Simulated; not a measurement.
# C6H4N2: single points with varied inputs, part 2 of 2

Gaussian basis; the settings change from run to run. Earlier steps stand in the parts before.

### Step 8. RPBE/6-31G

Set apart from the defaults: atoms shaken by 0.15 Å, relativity set to scalar.

The input, in.yaml:

```yaml
crystal:
  periodic: [false, false, false]
  atoms:
    - {symbol: N, position_ang: [1.765690, -1.246764, 2.790246]}
    - {symbol: C, position_ang: [0.807242, -0.741261, 1.862362]}
    - {symbol: C, position_ang: [0.453192, -0.227385, 0.703129]}
    - {symbol: C, position_ang: [0.308483, 1.105917, 0.526965]}
    - {symbol: C, position_ang: [-0.485966, 1.408621, -0.869249]}
    - {symbol: N, position_ang: [-0.889091, 0.454375, -1.468853]}
    - {symbol: C, position_ang: [-0.780440, -1.059514, -1.205588]}
    - {symbol: C, position_ang: [-0.335716, -1.312383, -0.003187]}
    - {symbol: H, position_ang: [0.997721, 1.573310, 1.096820]}
    - {symbol: H, position_ang: [-0.558768, 2.648875, -0.997646]}
    - {symbol: H, position_ang: [-1.346648, -1.620053, -1.934073]}
    - {symbol: H, position_ang: [0.093010, -1.975647, 0.353890]}
basis:
  gaussian: {orbitals: 6-31G}
hamiltonian: {xc: {name: RPBE}, pseudopotentials: {relativity: scalar}}
```

The run is started by

```sh
$ dft run in.yaml --threads 2 --pin off --events-out ev --progress --plain --max-ram 22528MiB --backend cpu
```

The log of the run:

```text
Functional definition: RPBE
  name "RPBE"
  cite "Hammer, Hansen & Nørskov, Phys. Rev. B 59, 7413 (1999) doi:10.1103/PhysRevB.59.7413"
  cite "Perdew, Burke & Ernzerhof, Phys. Rev. Lett. 77, 3865 (1996) doi:10.1103/PhysRevLett.77.3865"
  parameter kappa = 0.804
  parameter beta = 0.06672455060314922
  exchange = rpbe_x(kappa = kappa, mu = beta*pi^2/3)
  correlation = pbe_c(beta = beta)
1154 factors; integrals over basis functions are off by at most 2.1e-4 eV
mean field evaluation 1: about -9253.2891 eV, gradient 5.5e1 eV
mean field evaluation 2: about -9232.7569 eV, gradient 1.1e2 eV
mean field evaluation 4: about -9259.3119 eV, gradient 2.4e1 eV
mean field evaluation 8: about -9260.7590 eV, gradient 6.3e-1 eV
mean field evaluation 16: about -9260.7396 eV, gradient 1.4e-3 eV
mean field -9260.73959736 eV, -340.3259030481 hartree, gradient 6.0e-5 eV, S^2 0.000000; 0 other end points of the search recorded, 0 dependent functions left out
reference -9260.73962254 eV, -340.3259039735 hartree; 27, 27 occupied and 53, 53 virtual orbitals, 1154 factors
Total energy: -9260.73962254 eV, -340.3259039735 hartree
Relativity: scalar
```

It took 1.8 s on 2 threads of AMD EPYC 7R13, shared host.

### Step 9. PBE0-DH/def2-SVP

Options: atoms shaken by 0.15 Å.

The input, in.yaml:

```yaml
crystal:
  periodic: [false, false, false]
  atoms:
    - {symbol: N, position_ang: [1.748441, -1.063434, 2.717909]}
    - {symbol: C, position_ang: [1.094015, -0.956512, 1.657651]}
    - {symbol: C, position_ang: [0.293292, -0.109781, 0.778259]}
    - {symbol: C, position_ang: [0.354372, 1.291765, 0.237601]}
    - {symbol: C, position_ang: [-0.177670, 1.343721, -0.635915]}
    - {symbol: N, position_ang: [-0.758464, 0.564779, -1.534609]}
    - {symbol: C, position_ang: [-0.459395, -0.784916, -1.587409]}
    - {symbol: C, position_ang: [0.163924, -0.928429, -0.082911]}
    - {symbol: H, position_ang: [0.631303, 1.919866, 1.191011]}
    - {symbol: H, position_ang: [-0.736416, 2.453110, -0.835125]}
    - {symbol: H, position_ang: [-1.237533, -1.739350, -1.728793]}
    - {symbol: H, position_ang: [-0.145862, -2.655691, 0.003798]}
basis:
  gaussian: {orbitals: def2-SVP}
hamiltonian: {xc: {name: PBE0-DH}}
output: {forces: true}
```

The command is unchanged.

The log of the run:

```text
Functional definition: PBE0-DH
  name "PBE0-DH"
  cite "Brémond & Adamo, J. Chem. Phys. 135, 024106 (2011) doi:10.1063/1.3604569"
  cite "Perdew, Burke & Ernzerhof, Phys. Rev. Lett. 77, 3865 (1996) doi:10.1103/PhysRevLett.77.3865"
  parameter a = 1/2
  parameter c = 1/8
  exchange = (1 - a)*pbe_x + a*exact_x
  correlation = (1 - c)*pbe_c + c*(mp2_os + mp2_ss)
1367 factors; integrals over basis functions are off by at most 1.4e-3 eV
mean field evaluation 1: about -9216.1861 eV, gradient 5.8e1 eV
mean field evaluation 2: about -9217.2144 eV, gradient 5.8e1 eV
mean field evaluation 4: about -9225.2290 eV, gradient 1.5e1 eV
mean field evaluation 8: about -9225.7820 eV, gradient 1.0e0 eV
mean field evaluation 16: about -9225.8053 eV, gradient 5.0e-3 eV
mean field -9225.80534484 eV, -339.0420929475 hartree, gradient 6.1e-6 eV, S^2 0.000000; 0 other end points of the search recorded, 0 dependent functions left out
8 core orbitals not correlated: weight in the atoms' cores, before any rotation towards them, 1.000 or more for the frozen orbitals, at most 0.000 for the correlated occupied ones
reference -9225.80536129 eV, -339.0420935521 hartree; 19, 19 occupied and 105, 105 virtual orbitals, 1367 factors
second order -39.62760755 eV of doubles, -0.00000000 eV of singles
the calculation of the forces begins
Total energy: -9230.75881224 eV, -339.2241295167 hartree
Atom 0 at     1.748441    -1.063434     2.717909 Å, force    -3.627639    -0.372177    -6.783635 eV/Å
Atom 1 at     1.094015    -0.956512     1.657651 Å, force     3.471769     2.827044     9.196880 eV/Å
Atom 2 at     0.293292    -0.109781     0.778259 Å, force     5.142827     5.209729     7.334475 eV/Å
Atom 3 at     0.354372     1.291765     0.237601 Å, force    24.112861    -4.748656    45.562637 eV/Å
Atom 4 at    -0.177670     1.343721    -0.635915 Å, force   -26.137905    11.010062   -40.722679 eV/Å
Atom 5 at    -0.758464     0.564779    -1.534609 Å, force    -1.171452    -6.944138    -4.039664 eV/Å
Atom 6 at    -0.459395    -0.784916    -1.587409 Å, force    -1.476513     3.611051     7.223712 eV/Å
Atom 7 at     0.163924    -0.928429    -0.082911 Å, force    -5.445379   -15.164950   -14.512645 eV/Å
Atom 8 at     0.631303     1.919866     1.191011 Å, force    -0.449014    -0.111671    -2.790522 eV/Å
Atom 9 at    -0.736416     2.453110    -0.835125 Å, force     2.101398    -2.013497     0.030866 eV/Å
Atom 10 at    -1.237533    -1.739350    -1.728793 Å, force     2.328373     2.885423    -1.046926 eV/Å
Atom 11 at    -0.145862    -2.655691     0.003798 Å, force     1.150675     3.811779     0.547501 eV/Å
Dipole moment:    -0.349714     0.237193    -0.437376 e Å
```

Run time: 14 s. Hardware: 2 threads of AMD EPYC 7R13, shared host.

Largest force 51.768 eV/Å, dipole 2.92 D.

### Step 10. wB97X/aug-cc-pVDZ

This run has atoms shaken by 0.08 Å, a grid of angular degree 23, high accuracy.

The input, in.yaml:

```yaml
crystal:
  periodic: [false, false, false]
  atoms:
    - {symbol: N, position_ang: [1.722421, -1.149577, 2.895944]}
    - {symbol: C, position_ang: [1.075806, -0.604227, 1.955499]}
    - {symbol: C, position_ang: [0.589526, -0.232076, 0.741178]}
    - {symbol: C, position_ang: [0.379516, 1.093130, 0.429561]}
    - {symbol: C, position_ang: [-0.412849, 1.516752, -0.651034]}
    - {symbol: N, position_ang: [-0.935340, 0.563233, -1.789170]}
    - {symbol: C, position_ang: [-0.747361, -0.675901, -1.313645]}
    - {symbol: C, position_ang: [-0.212896, -1.170187, -0.155941]}
    - {symbol: H, position_ang: [0.716024, 1.866830, 0.966544]}
    - {symbol: H, position_ang: [-0.533515, 2.579631, -1.038319]}
    - {symbol: H, position_ang: [-1.346319, -1.418527, -1.746075]}
    - {symbol: H, position_ang: [-0.145250, -2.192955, 0.199432]}
basis:
  gaussian: {orbitals: aug-cc-pVDZ, final_grid: {core_spheres: 8, valence_spheres: 7, degree: 23}}
hamiltonian: {xc: {name: wB97X}}
accuracy: high
output: {forces: true}
```

The command is unchanged.

The log of the run:

```text
Functional definition: wB97X
  name "wB97X"
  cite "Chai & Head-Gordon, J. Chem. Phys. 128, 084106 (2008) doi:10.1063/1.2834918"
  cite "Becke, J. Chem. Phys. 107, 8554 (1997) doi:10.1063/1.475007"
  parameter omega = 0.3/bohr
  parameter cx = 0.157706
  parameter cx1 = 0.726479
  parameter cx2 = 1.04760
  parameter cx3 = -5.70635
  parameter cx4 = 13.2794
  parameter css1 = -4.33879
  parameter css2 = 18.2308
  parameter css3 = -31.7430
  parameter css4 = 17.2901
  parameter cos1 = 2.37031
  parameter cos2 = -11.3995
  parameter cos3 = 6.58405
  parameter cos4 = -3.78132
  # The coefficients of nought are those of the uniform gas.
  exchange = spin_sum(e_x_unif_sr(omega)*poly(b97_u_x, 1 - cx, cx1, cx2, cx3, cx4)) + cx*exact_x_sr(omega)
      + exact_x_lr(omega)
  correlation = spin_sum(e_c_pw_same_spin*poly(b97_u_same, 1, css1, css2, css3, css4))
      + integral(e_c_pw_opposite_spin*poly(b97_u_opposite, 1, cos1, cos2, cos3, cos4))
4206 factors; integrals over basis functions are off by at most 3.2e-9 eV
765 factors; integrals over basis functions are off by at most 2.4e-9 eV
mean field evaluation 1: about -9256.9302 eV, gradient 4.2e1 eV
mean field evaluation 2: about -9258.0564 eV, gradient 4.1e1 eV
mean field evaluation 4: about -9261.3812 eV, gradient 4.1e0 eV
mean field evaluation 8: about -9261.5755 eV, gradient 1.4e-1 eV
mean field evaluation 16: about -9261.5757 eV, gradient 8.0e-4 eV
mean field evaluation 32: about -9261.5757 eV, gradient 3.8e-8 eV
mean field -9261.57566906 eV, -340.3566281166 hartree, gradient 3.8e-8 eV, S^2 0.000000; 0 other end points of the search recorded, 0 dependent functions left out
the calculation of the forces begins
reference -9261.57566065 eV, -340.3566278075 hartree; 27, 27 occupied and 193, 193 virtual orbitals, 4206 factors
Total energy: -9261.57566065 eV, -340.3566278075 hartree
Atom 0 at     1.722421    -1.149577     2.895944 Å, force    -5.003088     4.221225    -6.578865 eV/Å
Atom 1 at     1.075806    -0.604227     1.955499 Å, force     6.878037    -5.736439     9.008947 eV/Å
Atom 2 at     0.589526    -0.232076     0.741178 Å, force    -4.904491    -1.306840    -4.763456 eV/Å
Atom 3 at     0.379516     1.093130     0.429561 Å, force    -2.441208    -0.563388    -3.421728 eV/Å
Atom 4 at    -0.412849     1.516752    -0.651034 Å, force    -0.476122    -2.116015    -5.476183 eV/Å
Atom 5 at    -0.935340     0.563233    -1.789170 Å, force     2.409375     2.704551     6.061042 eV/Å
Atom 6 at    -0.747361    -0.675901    -1.313645 Å, force    -1.499169     0.234418    -0.282269 eV/Å
Atom 7 at    -0.212896    -1.170187    -0.155941 Å, force     4.433973     2.568220     4.115036 eV/Å
Atom 8 at     0.716024     1.866830     0.966544 Å, force     1.682362     2.932329     2.681548 eV/Å
Atom 9 at    -0.533515     2.579631    -1.038319 Å, force     0.173291    -1.223020     1.149431 eV/Å
Atom 10 at    -1.346319    -1.418527    -1.746075 Å, force    -0.696880    -1.317253    -1.879709 eV/Å
Atom 11 at    -0.145250    -2.192955     0.199432 Å, force    -0.556080    -0.397787    -0.613794 eV/Å
Dipole moment:    -0.216777     0.196126    -0.251899 e Å
```

It took 29 s on 2 threads of AMD EPYC 7R13, shared host; peak memory 1.9 GiB.

Largest force 12.703 eV/Å, dipole 1.85 D.

### Step 11. All runs side by side

```csv
level,charge,multiplicity,geometry,functions,energy (eV),time
RPBE/aug-cc-pVDZ,1,2,shaken,220,-9255.358,27 s
HSE06/pcseg-2,-1,2,shaken,296,-9250.982,13 s
wB97X-V/def2-mTZVPP,-1,2,relaxed,182,-9266.407,27 s
wPBEh/def2-SVPD,0,3,relaxed,192,-9246.002,41 s
revPBE0/6-31G,-1,2,scaled,80,-9255.317,19 s
revPBE/STO-3G,0,1,shaken,44,-9142.052,1.2 s
RPBE/6-31G,0,1,shaken,80,-9260.740,1.8 s
PBE0-DH/def2-SVP,0,1,shaken,132,-9230.759,14 s
wB97X/aug-cc-pVDZ,0,1,shaken,220,-9261.576,29 s
```

### Step 12. What came out

What follows sums up all 2 parts.

| quantity | value |
| --- | --- |
| runs | 9 |
| quickest | revPBE/STO-3G, 1.2 s |
| slowest | wPBEh/def2-SVPD, 41 s |

In words: The runs differ in state or geometry as well as level, so their energies can't be set against each other. Run time spans a factor of 35, from revPBE/STO-3G to wPBEh/def2-SVPD. The jobs differ in tasks and options as well as level.
